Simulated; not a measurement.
# CoSi2 (Fm-3m): equation of state

How stiff is CoSi2 (Fm-3m)? Energies and pressures are computed at volumes on both sides of the relaxed cell and fitted.

The COD entry's cell or inner coordinates are ideal or old and differ from later refinements, so a difference from it is no clean test against experiment.

Program: an electronic-structure code. Level of theory: DFT r²SCAN, scalar-relativistic, plane waves, PAW. These are calculated values, not measurements.

**Experimental background.**

The structural value is a (111) interlayer distance of 3.088 Å, from a specular synchrotron X-ray scan along the normal of a 100-monolayer epitaxial film on Si(111) [3]. The source finds it slightly smaller than in bulk and attributes the difference to strain [3], so it should not be converted into a cubic lattice parameter. Zero-point motion and thermal expansion lengthen the spacing relative to a static lattice, by roughly 0.3 % at room temperature.

Room-temperature resistivity is 16 μΩ cm for a film of about 110 nm on silicon, sputtered and annealed at 750 °C [1], and 17 μΩ cm for a 105 nm film on Si(111) [2]. Both include defect scattering, which a phonon-limited calculation omits.

Superconducting transitions, all measured resistively, depend strongly on the sample:
- about 1.6 K, the highest value in arc-melted polycrystalline bulk [2];
- 1.54 K, 105 nm film on Si(100) [2];
- 1.15 K, 7 nm film on Si(111) [2];
- 1.09 K and 0.73 K, epitaxial films of 100 and 10 monolayers on Si(111), taken at 10 % of the normal-state resistance [3].

The first two are unusually high against the 1.2–1.4 K commonly quoted for bulk. Within each source the thinner film has the lower transition, but thickness alone does not order the combined set. The thinnest films are poor tests of a bulk electron–phonon calculation.

Sources

[1] "Thermal Transport Across Metal Silicide-Silicon Interfaces: An Experimental Comparison between Epitaxial and Non-epitaxial Interfaces" (2016, arXiv:1609.01776)
[2] "Electronic conduction and superconducting properties of CoSi$_2$ films on silicon--an unconventional superconductor with technological potential" (2024, arXiv:2401.17601)
[3] "Growth, Electronic Structure and Superconductivity of Ultrathin Epitaxial CoSi2 Films" (2021, arXiv:2101.08437)

This is context; the session makes no direct comparison.

## Step 1: Starting point

The structure is cubic, space group Fm-3m (No. 225). Conventional cell: a = 5.315 Å, b = 5.315 Å, c = 5.315 Å, α = 90.00°, β = 90.00°, γ = 90.00°. Around Co (site symmetry m-3m) lie 8 Si at 2.30 Å. Si (site symmetry -43m) is surrounded by 4 Co at 2.30 Å.

As a file:

```cif
data_structure
_symmetry_space_group_name_H-M 'Fm-3m'
_symmetry_Int_Tables_number 225
_cell_length_a 5.3147
_cell_length_b 5.3147
_cell_length_c 5.3147
_cell_angle_alpha 90.000
_cell_angle_beta 90.000
_cell_angle_gamma 90.000
_cell_volume 150.12
loop_
_atom_site_label
_atom_site_type_symbol
_atom_site_symmetry_multiplicity
_atom_site_Wyckoff_symbol
_atom_site_fract_x
_atom_site_fract_y
_atom_site_fract_z
_atom_site_occupancy
Co1 Co 4 a 0.00000 0.00000 0.00000 1
Si1 Si 8 c 0.25000 0.75000 0.75000 1
```

This cell comes from an earlier session at r²SCAN: 12.510 Å³/atom at 0.03 GPa, on a 14×14×14 mesh.

Volume factors to run: 0.980, 1.020, 0.960, 1.040.

## Step 2: At 0.980 of the relaxed volume

input.yaml reads:

```yaml
crystal:
  lattice:
    - [0.0, 2.6395359117, 2.6395359117]
    - [2.6395359117, 0.0, 2.6395359117]
    - [2.6395359117, 2.6395359117, 0.0]
  atoms:
    - { symbol: Co, position: [0.0, 0.0, 0.0] }
    - { symbol: Si, position: [0.25, 0.25, 0.25] }
    - { symbol: Si, position: [0.75, 0.75, 0.75] }
basis:
  ecutwfc: 500
  ecutrho_ratio: 4
kpoints:
  mp_grid: { grid: [14, 14, 14] }
hamiltonian:
  xc: r2scan
scf:
  occupations: { method: gaussian, width: 0.05 }
output:
  forces: true
  stress: true
  eigenvalues: true
```

On the command line:

```sh
> dft run input.yaml --threads 2 --pin off --max-ram 5120MiB --backend cpu --events-out ev --progress --plain --runs-dir out
```

Log, cut to the lines that bear on the results:

```text
Warning: RAYON_NUM_THREADS=2 ignored (pool sized by the plan → 2); use --threads N
[...]
Pseudopotentials: kind: paw
Pseudopotential: Co, paw, valence charge 17, recommended cutoff 500 eV (meta_gga), Co.paw
Pseudopotential: Si, paw, valence charge 4, recommended cutoff 500 eV (meta_gga), Si.paw
Functional definition: r2SCAN
[...]
Crystal: 3 atoms, lattice volume = 36.780 Å³
Basis set: ecut = 500 eV, 941 PW (Γ), exchange–correlation on 120×120×120 points (64 copies of the dense FFT grid, shifted against one another)
Bands: 17, of which v1, the nominal top of the filled ones, is band 13 counted from 1 (12 counted from 0)
Symmetry: 48 space group operations
Space group: Fm-3m (ITA 225), of the structure as read, at distance tolerance 3.3e-5 Å
k-points: 104 of 2744
[...]
SCF iter   1: F=—  HF=-6410.801868 eV  |F-HF|=—  |Δ(HF+E_count)|=         —  Δρ=1.59e-2  dr2=7.11e-2  dr2_τ=7.49e-2  ethr=1.77e-3  ⟨swp⟩=6.0  Hψ=9731  notcnv=0
[...]
SCF iter   9: F=-6410.884704 eV  HF=-6410.884704 eV  |F-HF|=6.08e-10  |Δ(HF+E_count)|=   5.27e-9  Δρ=2.23e-6  dr2=9.17e-10  dr2_τ=1.32e-10  ethr=4.00e-10  ⟨swp⟩=4.2  Hψ=5616  notcnv=0
[...]
SCF converged after 9 iterations
Free energy (F): -6410.884704 eV
[...]
E sigma→0 (E₀):  -6410.883877 eV
Entropy (-TS):   -0.001656 eV (-0.552 meV/atom)
Fermi energy:    13.517184 eV
[...]
--- Forces (eV/Å), atoms counted from 1 ---
  atom   1  Co    -0.00000000     0.00000000     0.00000000
  atom   2  Si    -0.00000000     0.00000000     0.00000000
  atom   3  Si     0.00000000     0.00000000     0.00000000
[...]
--- Stress (GPa, compression-positive) ---
        4.189367      -0.000000       0.000000
       -0.000000       4.189367      -0.000000
       -0.000000      -0.000000       4.189367
  P = ⅓ Tr σ = 4.1894 GPa (41.894 kbar)
--- Band table (eV; the first three rows and the last of 104) ---
  k-point 0: bands = ["-84.7609", "-46.6325", "-46.6325", "-46.6325", "-0.6487", "9.0406", "9.0406", "9.0406", "11.3351", "11.3351", "15.2198", "17.0790", "17.0790", "17.0790", "17.3420", "17.3420", "17.3420"]
[...]
```

Wall time 9.2 s (2 threads of Intel Xeon at 2.50GHz (Skylake/Cascade Lake), shared host); peak memory 0.51 GiB.

In short: volume 12.260 Å³/atom, pressure 4.19 GPa, a metal on this mesh.

## Step 3: Scaling the volume by 1.020

input.yaml: that of step 2 with these lines changed.

```diff
@@ -2,5 +2,5 @@
   lattice:
-    - [0.0, 2.6395359117, 2.6395359117]
-    - [2.6395359117, 0.0, 2.6395359117]
-    - [2.6395359117, 2.6395359117, 0.0]
+    - [0.0, 2.6749701522, 2.6749701522]
+    - [2.6749701522, 0.0, 2.6749701522]
+    - [2.6749701522, 2.6749701522, 0.0]
   atoms:
```

On the command line:

```sh
> dft run input.yaml --threads 2 --pin off --max-ram 5120MiB --backend cpu --events-out ev --progress --plain --runs-dir out
```

Log, cut to the lines that bear on the results:

```text
Warning: RAYON_NUM_THREADS=2 ignored (pool sized by the plan → 2); use --threads N
[...]
[... 4 set-up lines as earlier in the session ...]
[...]
Crystal: 3 atoms, lattice volume = 38.281 Å³
Basis set: ecut = 500 eV, 941 PW (Γ), exchange–correlation on 120×120×120 points (64 copies of the dense FFT grid, shifted against one another)
Bands: 17, of which v1, the nominal top of the filled ones, is band 13 counted from 1 (12 counted from 0)
[... 1 set-up line as earlier in the session ...]
Space group: Fm-3m (ITA 225), of the structure as read, at distance tolerance 3.4e-5 Å
k-points: 104 of 2744
[...]
SCF iter   1: F=—  HF=-6410.810078 eV  |F-HF|=—  |Δ(HF+E_count)|=         —  Δρ=1.73e-2  dr2=8.90e-2  dr2_τ=6.52e-2  ethr=1.77e-3  ⟨swp⟩=6.0  Hψ=9637  notcnv=0
[...]
SCF iter   9: F=-6410.885634 eV  HF=-6410.885634 eV  |F-HF|=2.12e-9  |Δ(HF+E_count)|=   1.22e-8  Δρ=4.08e-6  dr2=3.62e-9  dr2_τ=5.40e-10  ethr=4.00e-10  ⟨swp⟩=3.3  Hψ=6127  notcnv=0
[...]
SCF converged after 9 iterations
Free energy (F): -6410.885634 eV
[...]
E sigma→0 (E₀):  -6410.884796 eV
Entropy (-TS):   -0.001676 eV (-0.559 meV/atom)
Fermi energy:    12.856137 eV
[...]
--- Forces (eV/Å), atoms counted from 1 ---
  atom   1  Co    -0.00000000     0.00000000     0.00000000
  atom   2  Si     0.00000000    -0.00000000     0.00000000
  atom   3  Si    -0.00000000     0.00000000     0.00000000
[...]
--- Stress (GPa, compression-positive) ---
       -3.702324       0.000000       0.000000
        0.000000      -3.702324      -0.000000
        0.000000      -0.000000      -3.702324
  P = ⅓ Tr σ = -3.7023 GPa (-37.023 kbar)
--- Band table (eV; the first three rows and the last of 104) ---
  k-point 0: bands = ["-85.3600", "-47.2240", "-47.2240", "-47.2240", "-0.9838", "8.5714", "8.5714", "8.5714", "10.8149", "10.8149", "14.1212", "16.4093", "16.4093", "16.4093", "16.5126", "16.5126", "16.5126"]
[...]
```

It took 9.6 s on 2 threads of Intel Xeon at 2.50GHz (Skylake/Cascade Lake), shared host; peak memory 0.52 GiB.

Read off: volume 12.760 Å³/atom, pressure -3.70 GPa, a metal on this mesh.

## Step 4: Volume × 0.960

input.yaml: that of step 3 with these lines changed.

```diff
@@ -2,5 +2,5 @@
   lattice:
-    - [0.0, 2.6749701522, 2.6749701522]
-    - [2.6749701522, 0.0, 2.6749701522]
-    - [2.6749701522, 2.6749701522, 0.0]
+    - [0.0, 2.6214563312, 2.6214563312]
+    - [2.6214563312, 0.0, 2.6214563312]
+    - [2.6214563312, 2.6214563312, 0.0]
   atoms:
```

On the command line:

```sh
> dft run input.yaml --threads 2 --pin off --max-ram 5120MiB --backend cpu --events-out ev --progress --plain --runs-dir out
```

Log, cut to the lines that bear on the results:

```text
Warning: RAYON_NUM_THREADS=2 ignored (pool sized by the plan → 2); use --threads N
[...]
[... 4 set-up lines as earlier in the session ...]
[...]
Crystal: 3 atoms, lattice volume = 36.029 Å³
Basis set: ecut = 500 eV, 941 PW (Γ), exchange–correlation on 120×120×120 points (64 copies of the dense FFT grid, shifted against one another)
Bands: 17, of which v1, the nominal top of the filled ones, is band 13 counted from 1 (12 counted from 0)
[... 2 set-up lines as earlier in the session ...]
k-points: 104 of 2744
[...]
SCF iter   1: F=—  HF=-6410.767989 eV  |F-HF|=—  |Δ(HF+E_count)|=         —  Δρ=1.54e-2  dr2=6.51e-2  dr2_τ=8.07e-2  ethr=1.77e-3  ⟨swp⟩=6.0  Hψ=9749  notcnv=0
[...]
SCF iter   9: F=-6410.854396 eV  HF=-6410.854396 eV  |F-HF|=2.11e-10  |Δ(HF+E_count)|=   4.00e-9  Δρ=1.46e-6  dr2=3.97e-10  dr2_τ=3.96e-11  ethr=4.00e-10  ⟨swp⟩=4.0  Hψ=5567  notcnv=0
[...]
SCF converged after 9 iterations
Free energy (F): -6410.854396 eV
[...]
E sigma→0 (E₀):  -6410.853575 eV
Entropy (-TS):   -0.001641 eV (-0.547 meV/atom)
Fermi energy:    13.867358 eV
[...]
--- Forces (eV/Å), atoms counted from 1 ---
  atom   1  Co    -0.00000000     0.00000000     0.00000000
  atom   2  Si     0.00000000     0.00000000    -0.00000000
  atom   3  Si    -0.00000000    -0.00000000     0.00000000
[...]
--- Stress (GPa, compression-positive) ---
        8.833977      -0.000000       0.000000
       -0.000000       8.833977      -0.000000
        0.000000       0.000000       8.833977
  P = ⅓ Tr σ = 8.8340 GPa (88.340 kbar)
--- Band table (eV; the first three rows and the last of 104) ---
  k-point 0: bands = ["-84.4451", "-46.3210", "-46.3210", "-46.3210", "-0.4700", "9.2883", "9.2883", "9.2883", "11.6082", "11.6082", "15.8023", "17.4313", "17.4313", "17.4313", "17.7810", "17.7810", "17.7810"]
[...]
```

Wall time 9.4 s (2 threads of Intel Xeon at 2.50GHz (Skylake/Cascade Lake), shared host); peak memory 0.51 GiB.

In short: volume 12.010 Å³/atom, pressure 8.83 GPa, metallic.

## Step 5: At 1.040 of the relaxed volume

input.yaml: that of step 4 with these lines changed.

```diff
@@ -2,5 +2,5 @@
   lattice:
-    - [0.0, 2.6214563312, 2.6214563312]
-    - [2.6214563312, 0.0, 2.6214563312]
-    - [2.6214563312, 2.6214563312, 0.0]
+    - [0.0, 2.6923405749, 2.6923405749]
+    - [2.6923405749, 0.0, 2.6923405749]
+    - [2.6923405749, 2.6923405749, 0.0]
   atoms:
```

On the command line:

```sh
> dft run input.yaml --threads 2 --pin off --max-ram 5120MiB --backend cpu --events-out ev --progress --plain --runs-dir out
```

Log, cut to the lines that bear on the results:

```text
Warning: RAYON_NUM_THREADS=2 ignored (pool sized by the plan → 2); use --threads N
[...]
[... 4 set-up lines as earlier in the session ...]
[...]
Crystal: 3 atoms, lattice volume = 39.032 Å³
Basis set: ecut = 500 eV, 965 PW (Γ), exchange–correlation on 120×120×120 points (64 copies of the dense FFT grid, shifted against one another)
Bands: 17, of which v1, the nominal top of the filled ones, is band 13 counted from 1 (12 counted from 0)
[... 2 set-up lines as earlier in the session ...]
k-points: 104 of 2744
[...]
SCF iter   1: F=—  HF=-6410.788396 eV  |F-HF|=—  |Δ(HF+E_count)|=         —  Δρ=1.82e-2  dr2=1.01e-1  dr2_τ=6.12e-2  ethr=1.77e-3  ⟨swp⟩=6.0  Hψ=9580  notcnv=0
[...]
SCF iter   9: F=-6410.860327 eV  HF=-6410.860327 eV  |F-HF|=3.09e-9  |Δ(HF+E_count)|=   2.36e-8  Δρ=4.83e-6  dr2=5.12e-9  dr2_τ=6.77e-10  ethr=4.00e-10  ⟨swp⟩=5.7  Hψ=6257  notcnv=0
[...]
SCF converged after 9 iterations
Free energy (F): -6410.860327 eV
[...]
E sigma→0 (E₀):  -6410.859488 eV
Entropy (-TS):   -0.001678 eV (-0.559 meV/atom)
Fermi energy:    12.543715 eV
[...]
--- Forces (eV/Å), atoms counted from 1 ---
  atom   1  Co    -0.00000000    -0.00000000    -0.00000000
  atom   2  Si     0.00000000    -0.00000000    -0.00000000
  atom   3  Si     0.00000000    -0.00000000     0.00000000
[...]
--- Stress (GPa, compression-positive) ---
       -7.040679       0.000000       0.000000
       -0.000000      -7.040679      -0.000000
        0.000000       0.000000      -7.040679
  P = ⅓ Tr σ = -7.0407 GPa (-70.407 kbar)
--- Band table (eV; the first three rows and the last of 104) ---
  k-point 0: bands = ["-85.6444", "-47.5051", "-47.5051", "-47.5051", "-1.1412", "8.3491", "8.3491", "8.3491", "10.5670", "10.5670", "13.6026", "16.0907", "16.0907", "16.0907", "16.1204", "16.1204", "16.1204"]
[...]
```

Run time: 9.7 s. Hardware: 2 threads of Intel Xeon at 2.50GHz (Skylake/Cascade Lake), shared host; peak memory 0.51 GiB.

This gives: volume 13.011 Å³/atom, pressure -7.04 GPa, a metal on this mesh.

## Step 6: The fit

Energies have the smearing extrapolated to zero and count from the lowest point.

```
volume (Å³/atom)  energy (meV/atom)  pressure (GPa)  gap (eV)
          12.010              13.33            8.83     metal
          12.260               3.23            4.19     metal
          12.510               0.00            0.03     metal
          12.760               2.92           -3.70     metal
          13.011              11.36           -7.04     metal
```

volume (Å³/atom), energy (meV/atom) and a bar:
```
    12.01       13.3 ##############################
    12.26        3.2 #######
    12.51        0.0 
    12.76        2.9 #######
    13.01       11.4 ##########################
```

## Step 7: Summary of results

```
          quantity           value
                V0  12.512 Å³/atom
                B0         197 GPa
               B0′             4.5
scatter of the fit  0.000 meV/atom
```

The fitted minimum lies at 12.51 Å³/atom, and the bulk modulus is 197 GPa. One per cent of compression takes about 2.0 GPa. These are values at 0 K without zero-point motion. Spin polarisation wasn't allowed in this run.
